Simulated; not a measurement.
# GeH4+ (doublet): correlated methods under varied settings at scale of all distances = 1.508, part 2 of 2

Gaussian basis; the settings change from run to run. The steps go on from the part before.

## 7. BCCD(T)/6-31G

in.yaml reads:

```yaml
crystal:
  periodic: [false, false, false]
  atoms:
    - {symbol: Ge, position_ang: [0.000000, 0.000000, 0.000000]}
    - {symbol: H, position_ang: [0.846445, 1.559159, 1.557147]}
    - {symbol: H, position_ang: [-0.859353, -1.552772, 1.556459]}
    - {symbol: H, position_ang: [-0.843309, 1.554473, -1.563521]}
    - {symbol: H, position_ang: [0.856217, -1.560860, -1.550085]}
basis:
  gaussian: {orbitals: 6-31G}
total_charge: 1
magnetization: {spin_polarized: true, initial_magnetization: 1}
hamiltonian: {xc: {name: PBE0}, pseudopotentials: {relativity: scalar}}
correlation: {method: bccd_t, electrons: outside_noble_gas}
```

Started as:

```sh
$ dft run in.yaml --threads 1 --pin off --events-out ev --progress --plain --max-ram 2393MiB
```

The log of the run, shortened:

```text
Functional definition: PBE0
  name "PBE0"
  cite "Adamo & Barone, J. Chem. Phys. 110, 6158 (1999) doi:10.1063/1.478522"
  cite "Perdew, Burke & Ernzerhof, Phys. Rev. Lett. 77, 3865 (1996) doi:10.1103/PhysRevLett.77.3865"
  parent pbe
[...]
389 factors; integrals over basis functions are off by at most 2.7e-4 eV
[...]
mean field -57020.76257560 eV, -2095.4743745921 hartree, gradient 2.5e-6 eV, S^2 1.600742; 12 other end points of the search recorded, 0 dependent functions left out
14 core orbitals not correlated: weight in the atoms' cores, before any rotation towards them, 1.000 or more for the frozen orbitals, at most 0.000 for the correlated occupied ones
reference -56982.72050327 eV, -2094.0763542200 hartree; 4, 3 occupied and 19, 20 virtual orbitals, 389 factors
second order -1.46010966 eV of doubles, -0.39390191 eV of singles
cycle   1  -2.27422196 eV  change   -4.2e-1 eV  update   9.0e-2
[...]
cycle  26  -2.78731259 eV  change    5.7e-7 eV  update   7.0e-6
perturbative correction -0.17121584 eV, -0.0062920661 hartree
WARN: the results are in doubt because among natural orbitals full CI differs from the method by -0.288 eV
Total energy: -56985.67903170 eV, -2094.1850781345 hartree
Relativity: scalar
In doubt: among natural orbitals full CI differs from the method by -0.288 eV
```

Wall time 9 s (1 thread of Arm Neoverse V2, shared host).

From the report: ⟨S²⟩ of the determinant 1.601 (pure doublet: 0.75); correlation -2.9585 eV; largest double amplitude 0.17. The determinant is far from a pure spin state, so its energy mixes those of several spin states (harmless only where they are near-degenerate, as at dissociation). Mind the lines of doubt at the end of the log.

## 8. CCSDT(Q)/B on ROHF/cc-pVDZ

Changes to in.yaml since step 7:

```diff
@@ -9,6 +9,5 @@
 basis:
-  gaussian: {orbitals: 6-31G}
+  gaussian: {orbitals: cc-pVDZ}
 total_charge: 1
-magnetization: {spin_polarized: true, initial_magnetization: 1}
-hamiltonian: {xc: {name: PBE0}, pseudopotentials: {relativity: scalar}}
-correlation: {method: bccd_t, electrons: outside_noble_gas}
+magnetization: {spin_polarized: false, initial_magnetization: 1}
+correlation: {method: ccsdt_q_b, electrons: outside_noble_gas}
```

Launched as before.

The log of the run, shortened:

```text
Functional definition: HF
  name "HF"
  cite "Fock, Z. Phys. 61, 126 (1930) doi:10.1007/BF01340294"
  parent pbe
[...]
894 factors; integrals over basis functions are off by at most 1.7e-7 eV
[...]
mean field -56516.95649066 eV, -2076.9598424626 hartree, gradient 2.2e-6 eV, S^2 0.750000; 11 other end points of the search recorded, 0 dependent functions left out
[...]
determinant -56516.95649066 eV, -2076.9598424626 hartree, with singles and doubles -56521.78451608 eV, -2077.1372691243 hartree
determinant -56516.20921101 eV, -2076.9323804422 hartree, with singles and doubles -56521.82088219 eV, -2077.1386055543 hartree
determinant -56515.48530315 eV, -2076.9057773188 hartree, with singles and doubles -56521.50717992 eV, -2077.1270772085 hartree
determinant -56513.61941341 eV, -2076.8372071356 hartree, with singles and doubles -56520.07886600 eV, -2077.0745876399 hartree
determinant -56516.95649066 eV, -2076.9598424626 hartree, with singles and doubles -56521.84087910 eV, -2077.1393404273 hartree
determinant -56516.20921101 eV, -2076.9323804422 hartree, with singles and doubles -56521.82381399 eV, -2077.1387132958 hartree
determinant -56515.48530315 eV, -2076.9057773188 hartree, with singles and doubles -56521.58218796 eV, -2077.1298337032 hartree
[...]
unrestricted determinant -56519.37950975 eV, -2077.0488867720 hartree, S^2 2.1947
14 core orbitals not correlated: weight in the atoms' cores, before any rotation towards them, 1.000 or more for the frozen orbitals, at most 0.000 for the correlated occupied ones
reference -56516.20921101 eV, -2076.9323804422 hartree; 4, 3 occupied and 29, 30 virtual orbitals, 894 factors
second order -3.71577425 eV of doubles, -0.15080513 eV of singles
cycle   1  -4.68737079 eV  change   -8.1e-1 eV  update   1.6e-1
[...]
cycle  21  -6.18932807 eV  change    6.3e-7 eV  update   4.6e-7
perturbative correction -0.04987827 eV, -0.0018329924 hartree
Total energy: -56522.44841734 eV, -2077.1616670458 hartree
```

Wall time 16 s (1 thread of Arm Neoverse V2, shared host).

From the report: correlation -6.2392 eV; T1 0.063; largest double amplitude 0.29.

## 9. CASSCF(5,3)/6-31G

Changes to in.yaml since step 8:

```diff
@@ -9,5 +9,5 @@
 basis:
-  gaussian: {orbitals: cc-pVDZ}
+  gaussian: {orbitals: 6-31G}
 total_charge: 1
 magnetization: {spin_polarized: false, initial_magnetization: 1}
-correlation: {method: ccsdt_q_b, electrons: outside_noble_gas}
+correlation: {active_space: {window: {electrons: 5, orbitals: 3}}}
```

Same command.

The log of the run:

```text
Functional definition: HF
  name "HF"
  cite "Fock, Z. Phys. 61, 126 (1930) doi:10.1007/BF01340294"
  parent pbe
  exchange = exact_x
  correlation = 0
386 factors; integrals over basis functions are off by at most 4.4e-4 eV
mean field evaluation 1: about -56507.5613 eV, gradient 4.3e0 eV
mean field evaluation 2: about -56507.5610 eV, gradient 4.3e0 eV
mean field evaluation 4: about -56507.7353 eV, gradient 8.6e-1 eV
mean field evaluation 8: about -56507.7414 eV, gradient 1.6e-2 eV
mean field evaluation 16: about -56507.7414 eV, gradient 1.4e-5 eV
mean field evaluation 32: about -56507.5613 eV, gradient 4.3e0 eV
mean field evaluation 64: about -56502.6339 eV, gradient 7.5e0 eV
mean field evaluation 96: about -56507.7414 eV, gradient 7.6e-6 eV
mean field -56508.46662899 eV, -2076.6478458011 hartree, gradient 1.2e-6 eV, S^2 0.750000; 7 other end points of the search recorded, 0 dependent functions left out
reference -56508.46662899 eV, -2076.6478458011 hartree; 18, 17 occupied and 19, 20 virtual orbitals, 386 factors
state -56508.46662899 eV, -2076.6478458011 hartree
Total energy: -56508.46662899 eV, -2076.6478458011 hartree
```

It took 4.1 s on 1 thread of Arm Neoverse V2, shared host.

From the report: 3 determinants; active occupations 2.00, 2.00, 1.00. With so small a space the active step adds no correlation: the energy is the mean field's.

## 10. CCSDT(Q)/B on ROHF/6-31G*

Changes to in.yaml since step 9:

```diff
@@ -9,5 +9,6 @@
 basis:
-  gaussian: {orbitals: 6-31G}
+  gaussian: {orbitals: "6-31G*", fitting: {mean_field: def2-universal-jkfit}}
 total_charge: 1
 magnetization: {spin_polarized: false, initial_magnetization: 1}
-correlation: {active_space: {window: {electrons: 5, orbitals: 3}}}
+correlation: {method: ccsdt_q_b, electrons: outside_noble_gas, diis_vectors: 2}
+output: {forces: true}
```

Same command.

The log of the run, shortened:

```text
Functional definition: HF
  name "HF"
  cite "Fock, Z. Phys. 61, 126 (1930) doi:10.1007/BF01340294"
  parent pbe
[...]
338 factors; integrals over basis functions are off by at most 1.6e-1 eV
[...]
mean field -56509.85462652 eV, -2076.6988537695 hartree, gradient 2.6e-6 eV, S^2 0.750000; 12 other end points of the search recorded, 0 dependent functions left out
[...]
determinant -56509.85462652 eV, -2076.6988537695 hartree, with singles and doubles -56514.51922496 eV, -2076.8702746004 hartree
determinant -56509.21586456 eV, -2076.6753797004 hartree, with singles and doubles -56514.57119395 eV, -2076.8721844255 hartree
determinant -56509.12357956 eV, -2076.6719882891 hartree, with singles and doubles -56514.54708626 eV, -2076.8712984843 hartree
determinant -56508.38700493 eV, -2076.6449196709 hartree, with singles and doubles -56514.23974402 eV, -2076.8600038653 hartree
[...]
reference -56509.12357956 eV, -2076.6719882891 hartree; 4, 3 occupied and 25, 26 virtual orbitals, 338 factors
second order -3.39773352 eV of doubles, -0.15094391 eV of singles
cycle   1  -4.47433827 eV  change   -9.1e-1 eV  update   1.6e-1
[...]
cycle  33  -5.99506981 eV  change    4.7e-7 eV  update   6.1e-7
perturbative correction -0.04805094 eV, -0.0017658394 hartree
[...]
Total energy: -56515.16670030 eV, -2076.8940688803 hartree
Atom 0 at     0.000000     0.000000     0.000000 Å, force    -0.000001    -0.000000     0.000001 eV/Å
Atom 1 at     0.846445     1.559159     1.557147 Å, force    -0.444031    -0.893022    -0.891660 eV/Å
Atom 2 at    -0.859353    -1.552772     1.556459 Å, force     0.451425     0.889365    -0.891605 eV/Å
Atom 3 at    -0.843309     1.554473    -1.563521 Å, force     0.442236    -0.890257     0.895311 eV/Å
Atom 4 at     0.856217    -1.560860    -1.550085 Å, force    -0.449628     0.893915     0.887953 eV/Å
Dipole moment:    -0.000000     0.000000    -0.000000 e Å
```

Run time: 33 s. Hardware: 1 thread of Arm Neoverse V2, shared host; peak memory 0.43 GiB.

From the report: correlation -6.0431 eV; T1 0.063; largest double amplitude 0.30.

## 11. All runs side by side

Where basis and cores are those of an earlier FCI/6-31G run (-56513.3092 eV), and the state is the same kind, the miss against it is given. † marks a result that the program doubts.

```csv
level,correlated,functions,energy (eV),from FCI (meV),time
CCSD(T) on ROHF/STO-3G †,outside noble gas,22,-55877.7214,,1.4 s
CCSD on ROHF/6-31G †,outside noble gas,37,-56512.7724,536.8,4.8 s
CCSDT(Q) on ROHF/6-31G*,outside noble gas,43,-56515.1686,,16 s
"CASSCF(1,10)/6-31G (mean of several states)",,37,-56505.0784,,6 s
"CASSCF(3,10)/def2-SVP †",,52,-56512.1828,,15 s
"BCCD(T)/6-31G (on PBE0 orbitals, relativity set) †",outside noble gas,37,-56985.6790,,9 s
CCSDT(Q)/B on ROHF/cc-pVDZ,outside noble gas,47,-56522.4484,,16 s
"CASSCF(5,3)/6-31G",,37,-56508.4666,4842.5,4.1 s
CCSDT(Q)/B on ROHF/6-31G*,outside noble gas,43,-56515.1667,,33 s
```

## 12. Outcome

This closing draws on all 2 parts.

| quantity | value |
| --- | --- |
| runs | 9 |
| quickest | CCSD(T) on ROHF/STO-3G †, 1.4 s |
| slowest | CCSDT(Q)/B on ROHF/6-31G*, 33 s |

In words: Total energies in different bases, with other cores or another treatment of relativity can't be set against each other. CCSDT(Q)/B on ROHF/6-31G* took 23 times as long as CCSD(T) on ROHF/STO-3G †; the jobs differ in more than the method. Hartree-Fock, CASSCF and CASCI lack dynamic correlation by design.
